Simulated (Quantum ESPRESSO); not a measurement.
A calculation with Quantum ESPRESSO 7.5 of ZrSeS (native input, structure typed inline):

The input pw.in:

```
&CONTROL
  calculation = 'scf'
  prefix = 'pwscf'
  outdir = './tmp'
  pseudo_dir = './pseudo'
  tprnfor = .true.
  tstress = .true.
  disk_io = 'nowf'
/
&SYSTEM
  ibrav = 0
  nat = 3
  ntyp = 3
  ecutwfc = 55
  ecutrho = 440
  nbnd = 19
  occupations = 'smearing'
  smearing = 'fd'
  degauss = 0.00367493
/
&ELECTRONS
  conv_thr = 6d-10
  electron_maxstep = 120
  mixing_beta = 0.5
/
ATOMIC_SPECIES
Zr    91.2240 Zr_pbe_v1.uspp.F.UPF
Se    78.9710 Se_pbe_v1.uspp.F.UPF
S     32.0600 s_pbe_v1.4.uspp.F.UPF
CELL_PARAMETERS angstrom
   3.7500238300    0.0000000000    0.0000000000
  -1.8750119200    3.2476159000    0.0000000000
   0.0000000000    0.0000000000    6.2348208900
ATOMIC_POSITIONS crystal
Zr     0.6700190600    0.3483272600    0.0144141500
Se     0.3298899700    0.6671761900    0.7412859100
S      0.0000909800    0.9844965500    0.2442999600
K_POINTS automatic
8 8 5 0 0 0
```

Potentials or basis: SSSP 1.3 efficiency PBE.

The run is started by

```bash
$ OMP_NUM_THREADS=1 pw.x -in pw.in > pw.out
```

The cell comes from a database or a generator and needn't be the stable form of this composition.

Question: Write the same calculation in another form: ASE script, structure from a P1 CIF.

Answer: As run:

Contents of run.py:

```python
import numpy as np
from ase.calculators.espresso import Espresso, EspressoProfile
from ase.io import read

atoms = read('ZrSeS.cif')

input_data = {
    'control': {'calculation': 'scf', 'prefix': 'pwscf', 'outdir': './tmp', 'tprnfor': True, 'tstress': True, 'disk_io': 'nowf'},
    'system': {'ecutwfc': 55.0, 'ecutrho': 440.0, 'nbnd': 19, 'occupations': 'smearing', 'smearing': 'fd', 'degauss': 0.00367493},
    'electrons': {'conv_thr': 6e-10, 'electron_maxstep': 120, 'mixing_beta': 0.5},
}
pseudopotentials = {'Se': 'Se_pbe_v1.uspp.F.UPF', 'Zr': 'Zr_pbe_v1.uspp.F.UPF', 'S': 's_pbe_v1.4.uspp.F.UPF'}
profile = EspressoProfile(command='pw.x', pseudo_dir='pseudo')
dft = Espresso(profile=profile, input_data=input_data, pseudopotentials=pseudopotentials, kpts=(8, 8, 5), koffset=(0, 0, 0))
atoms.calc = dft

print(f'energy {atoms.get_potential_energy():.8f} eV')
print('forces (eV/A)')
print(np.round(atoms.get_forces(), 6))
print('stress (eV/A^3, Voigt)')
print(np.round(atoms.get_stress(), 8))
print(f'Fermi level {dft.get_fermi_level():.4f} eV')
```

Contents of ZrSeS.cif:

```cif
data_ZrSeS
_cell_length_a 3.75002383
_cell_length_b 3.75002383
_cell_length_c 6.23482089
_cell_angle_alpha 90.00000000
_cell_angle_beta 90.00000000
_cell_angle_gamma 120.00000008
_space_group_name_H-M_alt 'P1'
_space_group_name_Hall 'P 1'
_space_group_IT_number 1
loop_
_space_group_symop_operation_xyz
'x,y,z'
loop_
_atom_site_label
_atom_site_type_symbol
_atom_site_symmetry_multiplicity
_atom_site_Wyckoff_symbol
_atom_site_fract_x
_atom_site_fract_y
_atom_site_fract_z
_atom_site_occupancy
Zr1 Zr 1 a 0.6700190600 0.3483272600 0.0144141500 1
Se1 Se 1 a 0.3298899700 0.6671761900 0.7412859100 1
S1 S 1 a 0.0000909800 0.9844965500 0.2442999600 1
```

Potentials or basis: SSSP 1.3 efficiency PBE.

Run with:

```bash
$ OMP_NUM_THREADS=1 python run.py
```

Both were run:

|  | native input, structure typed inline | ASE script, structure from a P1 CIF |
| --- | --- | --- |
| Pressure | -2.4 GPa | -2.4 GPa |
| Largest force | 0.721 eV/Å | 0.721 eV/Å |
| Band gap on the k mesh | 0.43 eV, indirect (least direct gap 1.22 eV) | 0.43 eV, indirect (least direct gap 1.22 eV) |

Keys that steer only the numerical path or the files written may differ.

Caveat: an odd mesh through Γ misses points on the zone boundary, where band edges often lie.

Timing: of two timed runs behind this (PBE single point; inputs of 3 atoms), the shorter took 86 s of wall time and the longer 87 s, on one thread of AMD EPYC 9R45 (Zen 5). The hosts were shared with other jobs, which can slow a run.
